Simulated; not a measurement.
# Cs2AgSbBr6: normal modes, part 2 of 2

This session takes Cs2AgSbBr6 and sets out to get the zone-centre phonons.

DFT PBE, scalar-relativistic, plane waves, PAW. Earlier steps stand in the parts before.

## 5. Normal modes

input.yaml reads:

```yaml
crystal:
  lattice:
    - [0.0, 5.6891736714, 5.6891736714]
    - [5.6891736714, 0.0, 5.6891736714]
    - [5.6891736714, 5.6891736714, 0.0]
  atoms:
    - { symbol: Cs, position: [0.75, 0.75, 0.75] }
    - { symbol: Cs, position: [0.25, 0.25, 0.25] }
    - { symbol: Ag, position: [0.5, 0.5, 0.5] }
    - { symbol: Sb, position: [0.0, 0.0, 0.0] }
    - { symbol: Br, position: [0.751183166, 0.248816834, 0.248816834] }
    - { symbol: Br, position: [0.248816834, 0.248816834, 0.751183166] }
    - { symbol: Br, position: [0.248816834, 0.751183166, 0.751183166] }
    - { symbol: Br, position: [0.248816834, 0.751183166, 0.248816834] }
    - { symbol: Br, position: [0.751183166, 0.248816834, 0.751183166] }
    - { symbol: Br, position: [0.751183166, 0.751183166, 0.248816834] }
basis:
  ecutwfc: 420
kpoints:
  mp_grid: { grid: [4, 4, 4] }
hamiltonian:
  xc: pbe
scf:
  occupations: { method: gaussian, width: 0.05 }
output:
  eigenvalues: true
phonons:
  method: fd
  supercell: [1, 1, 1]
  amplitude: 0.02
  eigenvectors: true
  dielectric: false
```

On the command line:

```sh
dft run input.yaml --threads 2 --pin off --max-ram 5120MiB --backend cpu --events-out ev --progress --plain --runs-dir out
```

The program printed:

```text
Warning: RAYON_NUM_THREADS=2 ignored (pool sized by the plan → 2); use --threads N
Engine: dft, aarch64-unknown-linux-gnu
Pseudopotentials: kind: paw
Pseudopotential: Cs, paw, valence charge 9, recommended cutoff 420 eV (normal), Cs.paw
Pseudopotential: Ag, paw, valence charge 19, recommended cutoff 420 eV (normal), Ag.paw
Pseudopotential: Sb, paw, valence charge 15, recommended cutoff 420 eV (normal), Sb.paw
Pseudopotential: Br, paw, valence charge 7, recommended cutoff 420 eV (normal), Br.paw
Functional definition: PBE
  parameter kappa = 0.804
  parameter beta = 0.06672455060314922
  exchange = pbe_x(kappa = kappa, mu = beta*pi^2/3)
  correlation = pbe_c(beta = beta)
Crystal: 10 atoms, lattice volume = 368.280 Å³
Basis set: ecut = 420 eV, 7239 PW (Γ), exchange–correlation on 108×108×108 points (8 copies of the dense FFT grid, shifted against one another)
Bands: 57, of which v1, the nominal top of the filled ones, is band 47 counted from 1 (46 counted from 0)
Symmetry: 48 space group operations
k-points: 8 of 64
Non-local potential: Cs, projectors of the file, l = 0: 3, l = 1: 2, l = 2: 2, l = 3: 2
Non-local potential: Ag, projectors of the file, l = 0: 3, l = 1: 2, l = 2: 2, l = 3: 1
Non-local potential: Sb, projectors of the file, l = 0: 2, l = 1: 2, l = 2: 2, l = 3: 2
Non-local potential: Br, projectors of the file, l = 0: 2, l = 1: 2, l = 2: 2
PAW form: soft (Blöchl's): semilocal exchange-correlation on the pseudo side does not see the compensation charge
PAW one-centre angular grid: Cs, 194 points (default); XC on 64 Gauss nodes
PAW one-centre angular grid: Ag, 590 points (default); XC on 64 Gauss nodes
PAW one-centre angular grid: Sb, 590 points (default); XC on 64 Gauss nodes
PAW one-centre angular grid: Br, 110 points (default); XC on 64 Gauss nodes
Initial density: superposition of atomic densities (neutral atoms: chi_scale 0, normalization atom), corrected by the library's trained network
Initial wavefunctions: pseudopotential atomic-orbital guess
Functional: x = pbe(κ = 0.804, μ = 0.2195149727645171), c = pbe(β = 0.06672455060314922)
SCF iter   1: F=—  HF=-42126.610432 eV  |F-HF|=—  |Δ(HF+E_count)|=         —  Δρ=6.95e-4  dr2=1.67e-3  ethr=1.77e-3  ⟨swp⟩=10.6  Hψ=2301  notcnv=0  defer=9
preconditioner: auto → Resta (q_TF=auto, 2.173 Å⁻¹)  ε∞=3.7  [insulator: Δε(μ)=0.873 eV  Ē_g=9.951 eV  σ=0.050 eV  W_gap=1.00  n_scr=58 (ndim 8)  ℏωp=16.4 eV  f_vac=0.046  D(μ)=0.00/eV (n_scr^D=0)  ε∞_Penn≈3.7]
SCF iter   2: F=—  HF=-42126.618975 eV  |F-HF|=—  |Δ(HF+E_count)|=   8.54e-3  Δρ=3.32e-4  dr2=7.65e-4  ethr=1.78e-6  ⟨swp⟩=3.0  Hψ=1197  notcnv=0  defer=21
SCF iter   3: F=—  HF=-42126.619083 eV  |F-HF|=—  |Δ(HF+E_count)|=   1.08e-4  Δρ=1.36e-4  dr2=6.90e-5  ethr=8.13e-7  ⟨swp⟩=2.0  Hψ=584  notcnv=0  defer=21
SCF iter   4: F=—  HF=-42126.619178 eV  |F-HF|=—  |Δ(HF+E_count)|=   9.49e-5  Δρ=5.74e-5  dr2=1.37e-5  ethr=7.34e-8  ⟨swp⟩=2.0  Hψ=663  notcnv=0  defer=21
SCF iter   5: F=—  HF=-42126.619180 eV  |F-HF|=—  |Δ(HF+E_count)|=   1.54e-6  Δρ=2.74e-5  dr2=3.92e-6  ethr=1.45e-8  ⟨swp⟩=2.0  Hψ=778  notcnv=0  defer=21
SCF iter   6: F=—  HF=-42126.619111 eV  |F-HF|=—  |Δ(HF+E_count)|=   6.86e-5  Δρ=7.05e-6  dr2=2.41e-7  ethr=4.17e-9  ⟨swp⟩=2.0  Hψ=778  notcnv=0  defer=21
SCF iter   7: F=—  HF=-42126.619111 eV  |F-HF|=—  |Δ(HF+E_count)|=   1.41e-7  Δρ=2.34e-6  dr2=2.92e-8  ethr=2.56e-10  ⟨swp⟩=2.0  Hψ=778  notcnv=0  defer=21
SCF iter   8: F=—  HF=-42126.619111 eV  |F-HF|=—  |Δ(HF+E_count)|=   8.56e-9  Δρ=4.18e-7  dr2=1.33e-9  ethr=3.11e-11  ⟨swp⟩=2.2  Hψ=688  notcnv=0  defer=21
SCF iter   9: F=-42126.619111 eV  HF=-42126.619111 eV  |F-HF|=1.46e-11  |Δ(HF+E_count)|=  7.79e-10  Δρ=9.73e-8  dr2=5.17e-11  ethr=1.06e-12  ⟨swp⟩=16.4  Hψ=2485  notcnv=0
SCF 1 converged in 9 iterations: F = -42126.619111 eV  dr2 = 5.17e-11
Symmetry: 8 space group operations
k-points: 13 of 64 (time reversal used)
Initial density: handed on by an earlier stage of this run
Initial wavefunctions: those handed on with the density
iter 1 solved again at ethr=2.13e-6 eV; its pass at ethr=3.10e-3 eV (dr2=2.01e-3 eV) is discarded
SCF iter   1: F=—  HF=-42126.618552 eV  |F-HF|=—  |Δ(HF+E_count)|=         —  Δρ=3.63e-4  dr2=1.82e-3  ethr=2.13e-6  ⟨swp⟩=2.8  Hψ=3637  notcnv=0  defer=12
preconditioner: auto → Resta (q_TF=auto, 2.173 Å⁻¹)  ε∞=3.7  [insulator: Δε(μ)=0.888 eV  Ē_g=9.958 eV  σ=0.050 eV  W_gap=1.00  n_scr=58 (ndim 8)  ℏωp=16.4 eV  f_vac=0.046  D(μ)=0.00/eV (n_scr^D=0)  ε∞_Penn≈3.7]
SCF iter   2: F=—  HF=-42126.618114 eV  |F-HF|=—  |Δ(HF+E_count)|=   4.39e-4  Δρ=1.78e-4  dr2=3.88e-4  ethr=1.94e-6  ⟨swp⟩=2.0  Hψ=819  notcnv=0  defer=12
SCF iter   3: F=—  HF=-42126.618019 eV  |F-HF|=—  |Δ(HF+E_count)|=   9.48e-5  Δρ=7.12e-5  dr2=4.12e-5  ethr=4.13e-7  ⟨swp⟩=2.0  Hψ=945  notcnv=0  defer=12
SCF iter   4: F=—  HF=-42126.618020 eV  |F-HF|=—  |Δ(HF+E_count)|=   4.78e-7  Δρ=1.83e-5  dr2=1.86e-6  ethr=4.38e-8  ⟨swp⟩=2.0  Hψ=1134  notcnv=0  defer=12
SCF iter   5: F=—  HF=-42126.617939 eV  |F-HF|=—  |Δ(HF+E_count)|=   8.06e-5  Δρ=6.21e-6  dr2=2.05e-7  ethr=1.97e-9  ⟨swp⟩=2.0  Hψ=963  notcnv=0  defer=12
SCF iter   6: F=—  HF=-42126.617939 eV  |F-HF|=—  |Δ(HF+E_count)|=   1.91e-7  Δρ=1.66e-6  dr2=1.80e-8  ethr=2.19e-10  ⟨swp⟩=2.0  Hψ=1224  notcnv=0  defer=12
SCF iter   7: F=—  HF=-42126.617939 eV  |F-HF|=—  |Δ(HF+E_count)|=   1.22e-8  Δρ=7.90e-7  dr2=2.85e-9  ethr=1.91e-11  ⟨swp⟩=2.0  Hψ=1225  notcnv=0  defer=12
SCF iter   8: F=—  HF=-42126.617939 eV  |F-HF|=—  |Δ(HF+E_count)|=  2.91e-11  Δρ=2.83e-7  dr2=3.34e-10  ethr=3.03e-12  ⟨swp⟩=2.0  Hψ=1264  notcnv=0  defer=12
SCF iter   9: F=-42126.617939 eV  HF=-42126.617939 eV  |F-HF|=5.82e-11  |Δ(HF+E_count)|=  1.02e-10  Δρ=1.40e-7  dr2=6.99e-11  ethr=1.00e-12  ⟨swp⟩=5.0  Hψ=2779  notcnv=0
SCF 2 converged in 9 iterations: F = -42126.617939 eV  dr2 = 6.99e-11
iter 1 solved again at ethr=3.50e-7 eV; its pass at ethr=3.10e-3 eV (dr2=3.29e-4 eV) is discarded
SCF iter   1: F=—  HF=-42126.619198 eV  |F-HF|=—  |Δ(HF+E_count)|=         —  Δρ=4.73e-4  dr2=9.40e-4  ethr=3.50e-7  ⟨swp⟩=3.0  Hψ=3606  notcnv=0  defer=16
eigensolver tolerance schedule calibrated: the retry pair's looser diagonalisation under-reported the residual by θ = 0.65 (0.16/decade); ethr = c·dr2/N_el runs at the constant in force after the calibration composes with the one it found (an armed cap, an earlier calibration), c = 3.7e-2
SCF iter   2: F=—  HF=-42126.618886 eV  |F-HF|=—  |Δ(HF+E_count)|=   3.12e-4  Δρ=1.75e-4  dr2=8.88e-5  ethr=3.50e-7  ⟨swp⟩=2.0  Hψ=1264  notcnv=0  defer=16
SCF iter   3: F=—  HF=-42126.618830 eV  |F-HF|=—  |Δ(HF+E_count)|=   5.55e-5  Δρ=5.10e-5  dr2=2.34e-6  ethr=3.49e-8  ⟨swp⟩=2.8  Hψ=1292  notcnv=0  defer=16
SCF iter   4: F=—  HF=-42126.618772 eV  |F-HF|=—  |Δ(HF+E_count)|=   5.86e-5  Δρ=8.35e-6  dr2=2.97e-7  ethr=9.17e-10  ⟨swp⟩=2.0  Hψ=1277  notcnv=0  defer=16
SCF iter   5: F=—  HF=-42126.618772 eV  |F-HF|=—  |Δ(HF+E_count)|=   4.22e-8  Δρ=3.10e-6  dr2=5.18e-8  ethr=1.17e-10  ⟨swp⟩=2.0  Hψ=1277  notcnv=0  defer=16
SCF iter   6: F=—  HF=-42126.618772 eV  |F-HF|=—  |Δ(HF+E_count)|=   3.83e-9  Δρ=1.08e-6  dr2=8.42e-9  ethr=2.03e-11  ⟨swp⟩=2.0  Hψ=1277  notcnv=0  defer=16
SCF iter   7: F=—  HF=-42126.618772 eV  |F-HF|=—  |Δ(HF+E_count)|=   2.98e-9  Δρ=2.29e-7  dr2=4.07e-10  ethr=3.31e-12  ⟨swp⟩=2.0  Hψ=1224  notcnv=0  defer=16
SCF iter   8: F=-42126.618772 eV  HF=-42126.618772 eV  |F-HF|=2.18e-11  |Δ(HF+E_count)|=  2.62e-10  Δρ=7.74e-8  dr2=2.66e-11  ethr=1.00e-12  ⟨swp⟩=5.0  Hψ=2782  notcnv=0
SCF 3 converged in 8 iterations: F = -42126.618772 eV  dr2 = 2.66e-11
Symmetry: 4 space group operations
k-points: 18 of 64 (time reversal used)
iter 1 solved again at ethr=1.11e-6 eV; its pass at ethr=3.10e-3 eV (dr2=1.04e-3 eV) is discarded
SCF iter   1: F=—  HF=-42126.619416 eV  |F-HF|=—  |Δ(HF+E_count)|=         —  Δρ=2.85e-4  dr2=9.49e-4  ethr=1.11e-6  ⟨swp⟩=3.0  Hψ=4108  notcnv=0  defer=101
preconditioner: auto → Resta (q_TF=auto, 2.173 Å⁻¹)  ε∞=3.7  [insulator: Δε(μ)=0.887 eV  Ē_g=9.958 eV  σ=0.050 eV  W_gap=1.00  n_scr=58 (ndim 8)  ℏωp=16.4 eV  f_vac=0.046  D(μ)=0.00/eV (n_scr^D=0)  ε∞_Penn≈3.7]
SCF iter   2: F=—  HF=-42126.619167 eV  |F-HF|=—  |Δ(HF+E_count)|=   2.49e-4  Δρ=1.34e-4  dr2=2.16e-4  ethr=1.01e-6  ⟨swp⟩=2.0  Hψ=1151  notcnv=0  defer=101
SCF iter   3: F=—  HF=-42126.619101 eV  |F-HF|=—  |Δ(HF+E_count)|=   6.56e-5  Δρ=2.80e-5  dr2=4.59e-6  ethr=2.29e-7  ⟨swp⟩=2.1  Hψ=1431  notcnv=0  defer=101
SCF iter   4: F=—  HF=-42126.619024 eV  |F-HF|=—  |Δ(HF+E_count)|=   7.74e-5  Δρ=6.14e-6  dr2=3.44e-7  ethr=4.88e-9  ⟨swp⟩=2.0  Hψ=1445  notcnv=0  defer=101
SCF iter   5: F=—  HF=-42126.619024 eV  |F-HF|=—  |Δ(HF+E_count)|=   1.24e-7  Δρ=2.35e-6  dr2=2.35e-8  ethr=3.66e-10  ⟨swp⟩=2.0  Hψ=1698  notcnv=0  defer=101
SCF iter   6: F=—  HF=-42126.619024 eV  |F-HF|=—  |Δ(HF+E_count)|=   2.82e-8  Δρ=6.70e-7  dr2=2.32e-9  ethr=2.50e-11  ⟨swp⟩=2.0  Hψ=1696  notcnv=0  defer=101
SCF iter   7: F=—  HF=-42126.619024 eV  |F-HF|=—  |Δ(HF+E_count)|=   2.69e-9  Δρ=1.87e-7  dr2=2.04e-10  ethr=2.47e-12  ⟨swp⟩=2.0  Hψ=1698  notcnv=0  defer=101
SCF iter   8: F=-42126.619024 eV  HF=-42126.619024 eV  |F-HF|=3.64e-11  |Δ(HF+E_count)|=  4.73e-10  Δρ=5.20e-8  dr2=1.85e-11  ethr=1.00e-12  ⟨swp⟩=5.0  Hψ=3769  notcnv=0
SCF 4 converged in 8 iterations: F = -42126.619024 eV  dr2 = 1.85e-11
Symmetry: 2 space group operations
k-points: 24 of 64 (time reversal used)
iter 1 solved again at ethr=2.77e-7 eV; its pass at ethr=3.10e-3 eV (dr2=2.60e-4 eV) is discarded
SCF iter   1: F=—  HF=-42126.618940 eV  |F-HF|=—  |Δ(HF+E_count)|=         —  Δρ=2.30e-4  dr2=2.39e-4  ethr=2.77e-7  ⟨swp⟩=3.4  Hψ=6760  notcnv=0  defer=93
preconditioner: auto → Resta (q_TF=auto, 2.173 Å⁻¹)  ε∞=3.7  [insulator: Δε(μ)=0.881 eV  Ē_g=9.956 eV  σ=0.050 eV  W_gap=1.00  n_scr=58 (ndim 8)  ℏωp=16.4 eV  f_vac=0.046  D(μ)=0.00/eV (n_scr^D=0)  ε∞_Penn≈3.7]
SCF iter   2: F=—  HF=-42126.618891 eV  |F-HF|=—  |Δ(HF+E_count)|=   4.96e-5  Δρ=1.11e-4  dr2=4.02e-5  ethr=2.54e-7  ⟨swp⟩=2.1  Hψ=1751  notcnv=0  defer=93
SCF iter   3: F=—  HF=-42126.618860 eV  |F-HF|=—  |Δ(HF+E_count)|=   3.10e-5  Δρ=3.25e-5  dr2=4.65e-6  ethr=4.28e-8  ⟨swp⟩=2.0  Hψ=1888  notcnv=0  defer=93
SCF iter   4: F=—  HF=-42126.618787 eV  |F-HF|=—  |Δ(HF+E_count)|=   7.31e-5  Δρ=1.43e-5  dr2=1.02e-6  ethr=4.94e-9  ⟨swp⟩=2.0  Hψ=2336  notcnv=0  defer=93
SCF iter   5: F=—  HF=-42126.618786 eV  |F-HF|=—  |Δ(HF+E_count)|=   3.27e-8  Δρ=4.14e-6  dr2=8.80e-8  ethr=1.09e-9  ⟨swp⟩=2.0  Hψ=2334  notcnv=0  defer=93
SCF iter   6: F=—  HF=-42126.618787 eV  |F-HF|=—  |Δ(HF+E_count)|=   4.21e-8  Δρ=1.14e-6  dr2=6.56e-9  ethr=9.36e-11  ⟨swp⟩=2.2  Hψ=2115  notcnv=0  defer=93
SCF iter   7: F=—  HF=-42126.618787 eV  |F-HF|=—  |Δ(HF+E_count)|=   6.70e-9  Δρ=2.99e-7  dr2=3.94e-10  ethr=6.98e-12  ⟨swp⟩=2.0  Hψ=2258  notcnv=0  defer=93
SCF iter   8: F=-42126.618787 eV  HF=-42126.618787 eV  |F-HF|=2.18e-11  |Δ(HF+E_count)|=  5.17e-10  Δρ=8.79e-8  dr2=4.12e-11  ethr=1.00e-12  ⟨swp⟩=5.0  Hψ=5482  notcnv=0
SCF 5 converged in 8 iterations: F = -42126.618787 eV  dr2 = 4.12e-11
iter 1 solved again at ethr=2.01e-9 eV; its pass at ethr=3.10e-3 eV (dr2=1.89e-6 eV) is discarded
SCF iter   1: F=—  HF=-42126.618779 eV  |F-HF|=—  |Δ(HF+E_count)|=         —  Δρ=1.61e-5  dr2=3.54e-7  ethr=2.01e-9  ⟨swp⟩=4.0  Hψ=6137  notcnv=0  defer=93
preconditioner: auto → Resta (q_TF=auto, 2.173 Å⁻¹)  ε∞=3.7  [insulator: Δε(μ)=0.887 eV  Ē_g=9.960 eV  σ=0.050 eV  W_gap=1.00  n_scr=58 (ndim 8)  ℏωp=16.4 eV  f_vac=0.046  D(μ)=0.00/eV (n_scr^D=0)  ε∞_Penn≈3.7]
SCF iter   2: F=—  HF=-42126.618766 eV  |F-HF|=—  |Δ(HF+E_count)|=   1.23e-5  Δρ=8.29e-6  dr2=9.64e-8  ethr=3.77e-10  ⟨swp⟩=1.7  Hψ=1421  notcnv=0  defer=93
SCF iter   3: F=—  HF=-42126.618766 eV  |F-HF|=—  |Δ(HF+E_count)|=   7.79e-9  Δρ=7.51e-7  dr2=2.03e-9  ethr=1.03e-10  ⟨swp⟩=2.2  Hψ=2092  notcnv=0  defer=93
SCF iter   4: F=—  HF=-42126.618766 eV  |F-HF|=—  |Δ(HF+E_count)|=  4.07e-10  Δρ=2.09e-7  dr2=3.04e-10  ethr=2.16e-12  ⟨swp⟩=2.0  Hψ=2260  notcnv=0  defer=93
SCF iter   5: F=-42126.618766 eV  HF=-42126.618766 eV  |F-HF|=0.00e0  |Δ(HF+E_count)|=  7.28e-11  Δρ=8.51e-8  dr2=3.82e-11  ethr=1.00e-12  ⟨swp⟩=5.0  Hψ=5334  notcnv=0
SCF 6 converged in 5 iterations: F = -42126.618766 eV  dr2 = 3.82e-11
SCF converged after 9 iterations
Free energy (F): -42126.619111 eV
Harris-Foulkes:  -42126.619111 eV  (|F-HF|=1.46e-11)
Internal energy: -42126.619111 eV  (E = F + TS)
E sigma→0 (E₀):  -42126.619111 eV
Fermi energy:    4.378741 eV
--- Per-component energies (eV) ---
  E_band       = -910.511284
  E_kinetic    = 1815.202167
  E_local      = -8569.787496  (includes V_loc(G=0)·N_el)
  E_nonlocal   = 925.289126
  E_hartree    = 3568.424638
  E_xc         = -2256.069899
  E_vxc        = -1201.339732  (∫ρ·V_xc dr)
  E_paw        = -32091.097381  (= ΣΔE_a)
  E_vpaw       = -1016.724516  (= ΣTr[D̂ρ^β])
  E_aug_tail   = 0.000319  (compensation charges beyond the density's cutoff)
  E_ewald      = -5518.580585
  E_smearing   = -0.000000  (= −TS)
  E_closure    = 0.000000  (closes the sum)
  Σ components = -42126.619111   (vs F -42126.619111, Δ=0.00e0)
--- Forces (eV/Å), atoms counted from 1 ---
  atom   1  Cs     0.00000000    -0.00000000     0.00000000
  atom   2  Cs     0.00000000    -0.00000000     0.00000000
  atom   3  Ag     0.00000000     0.00000000     0.00000000
  atom   4  Sb     0.00000000    -0.00000000     0.00000000
  atom   5  Br     0.00072432    -0.00000000    -0.00000000
  atom   6  Br     0.00000000     0.00000000     0.00072432
  atom   7  Br    -0.00072432     0.00000000    -0.00000000
  atom   8  Br     0.00000000     0.00072432    -0.00000000
  atom   9  Br    -0.00000000    -0.00072432     0.00000000
  atom  10  Br    -0.00000000    -0.00000000    -0.00072432
  max |Σ_I F_I| component: 2.05e-17 eV/Å
--- Band table (eV; the first three rows and the last of 8) ---
  k-point 0: bands = ["-86.4876", "-50.0100", "-50.0100", "-50.0100", "-25.6871", "-25.6871", "-25.6841", "-25.6841", "-25.6841", "-16.9352", "-16.9302", "-10.7321", "-10.2623", "-10.2623", "-10.2623", "-10.1015", "-10.1015", "-5.2093", "-3.8135", "-3.8135", "-3.8135", "-3.7588", "-3.7588", "-3.7588", "-0.3426", "-0.3426", "-0.3426", "0.1408", "0.1408", "0.6280", "0.6280", "0.6280", "1.2509", "1.7405", "1.7405", "1.7405", "2.0896", "2.0896", "2.0896", "2.2618", "2.2618", "2.2618", "2.6560", "2.6560", "2.6560", "2.9810", "2.9810", "5.8801", "5.8801", "5.8801", "7.4525", "8.4495", "8.4495", "8.7077", "9.0585", "9.2504", "9.2504"]
  k-point 1: bands = ["-86.4876", "-50.0100", "-50.0100", "-50.0100", "-25.6871", "-25.6871", "-25.6841", "-25.6841", "-25.6841", "-16.9343", "-16.9308", "-10.6906", "-10.3215", "-10.2473", "-10.2473", "-10.1187", "-10.1187", "-5.1485", "-3.7971", "-3.7971", "-3.7756", "-3.7578", "-3.7578", "-3.7380", "-0.6718", "-0.4777", "-0.4777", "0.5068", "0.5068", "0.6336", "0.6710", "0.6710", "1.3628", "1.6438", "1.6438", "1.7375", "2.0655", "2.0655", "2.1638", "2.2323", "2.2323", "2.3617", "2.3617", "2.4159", "2.5649", "2.6897", "2.6897", "5.3659", "6.4929", "6.4929", "7.9910", "8.7770", "8.7770", "8.9116", "9.3200", "9.4966", "9.4966"]
  k-point 2: bands = ["-86.4876", "-50.0100", "-50.0100", "-50.0100", "-25.6871", "-25.6871", "-25.6841", "-25.6841", "-25.6841", "-16.9325", "-16.9324", "-10.6300", "-10.3995", "-10.2267", "-10.2267", "-10.1416", "-10.1416", "-5.0856", "-3.7691", "-3.7691", "-3.7684", "-3.7684", "-3.7275", "-3.7264", "-0.9229", "-0.5560", "-0.5560", "0.6652", "0.7102", "0.7102", "1.1121", "1.1121", "1.1710", "1.4840", "1.4840", "1.5788", "1.5788", "1.8342", "2.0688", "2.0688", "2.3300", "2.3642", "2.3642", "2.3821", "2.5553", "2.5553", "2.7725", "4.8230", "7.0980", "7.0980", "8.7547", "8.9347", "9.2455", "9.2455", "9.4867", "9.4867", "9.6069"]
  k-point 7: bands = ["-86.4876", "-50.0100", "-50.0100", "-50.0100", "-25.6871", "-25.6871", "-25.6841", "-25.6841", "-25.6841", "-16.9324", "-16.9324", "-10.6107", "-10.3454", "-10.2678", "-10.2678", "-10.1617", "-10.1260", "-5.0746", "-3.7533", "-3.7533", "-3.7515", "-3.7502", "-3.7293", "-3.7289", "-0.7033", "-0.2083", "-0.2083", "0.1147", "0.3654", "0.6481", "0.6481", "0.7597", "1.3879", "1.4416", "1.4416", "1.5950", "1.7583", "1.8137", "1.8137", "2.1269", "2.1269", "2.1886", "2.3059", "2.4231", "2.4231", "2.4926", "3.8321", "6.1025", "6.4546", "6.4546", "8.6847", "9.5479", "9.5479", "9.7178", "9.8526", "9.8526", "9.8939"]
--- Phonons: 5 displaced members + reference (amplitude 0.02 Å, Σ member SCF iterations 38) ---
  symmetry images taken by strict's conditions (phonons.symmetry_images: auto; settled by no image being taken that strict refuses)
  ASR residual: 3.196e-3 → 0.000e0 eV/Å²; symmetrization residual: 1.234e-3 eV/Å²
  largest component of a force at the reference: 7.2e-4 eV/Å
  ASR residual per site (eV/Å²): 3.26e-5 3.26e-5 1.73e-3 3.20e-3 2.06e-3 2.06e-3 2.06e-3 2.06e-3 2.06e-3 2.06e-3
  Γ frequencies (cm⁻¹): -6.14 -6.14 -6.14 0.00 0.00 0.00 31.80 31.80 31.80 32.26 32.26 32.26 42.51 42.51 42.51 52.54 52.54 52.54 66.46 66.46 66.46 86.76 86.76 86.76 112.94 112.94 134.48 134.48 134.48 157.47
  density of states and harmonic sums: on the 10×10×10 q-mesh, interpolated from the force constants of a 1×1×1 supercell (no non-analytic term)
  largest difference from the sums on the solved wave vectors: F 8.75e-1 eV, S 1.13e-3 and C_V 2.58e-4 eV/K
  zero-point energy: 0.111111 eV/cell   skipped modes (ω ≤ 0): 144, of them read as no rigid motion or as one in doubt: 141 (3.000e0 modes/cell left out, lowest -9.24 cm⁻¹)   left out of the sums: 1.00e-1 of the cell's modes: C_V's classical limit lies that fraction below 3 k_B per atom; for a crystal, a wire or a layer, F and S can be off by more, and a phonons.interpolated_qmesh denser along its periods is the remedy for the sampling
```

Wall time 88 s (2 threads of Arm Neoverse V1, shared host); peak memory 0.87 GiB.

Wavenumbers in cm⁻¹, from the file of eigenvectors (i: imaginary; no LO–TO term): 1: 6i, 2: 6i, 3: 6i, 4: 0, 5: 0, 6: 0, 7: 32, 8: 32, 9: 32, 10: 32, 11: 32, 12: 32, 13: 43, 14: 43, 15: 43, 16: 53, 17: 53, 18: 53, 19: 66, 20: 66, 21: 66, 22: 87, 23: 87, 24: 87, 25: 113, 26: 113, 27: 134, 28: 134, 29: 134, 30: 157. Three modes near zero are the rigid translations.

## 6. What came out

What follows sums up all 2 parts.

| quantity | value |
| --- | --- |
| modes | 30 from 6i to 157 cm⁻¹ |
| step 3, run with mp_grid.grid [1, 1, 1], dr2_threshold 1.0e-06 (against step 2) | converged, 7 SCF cycles; not a sound result |

These runs have no spin-orbit coupling; with Sb it would split and shift bands.
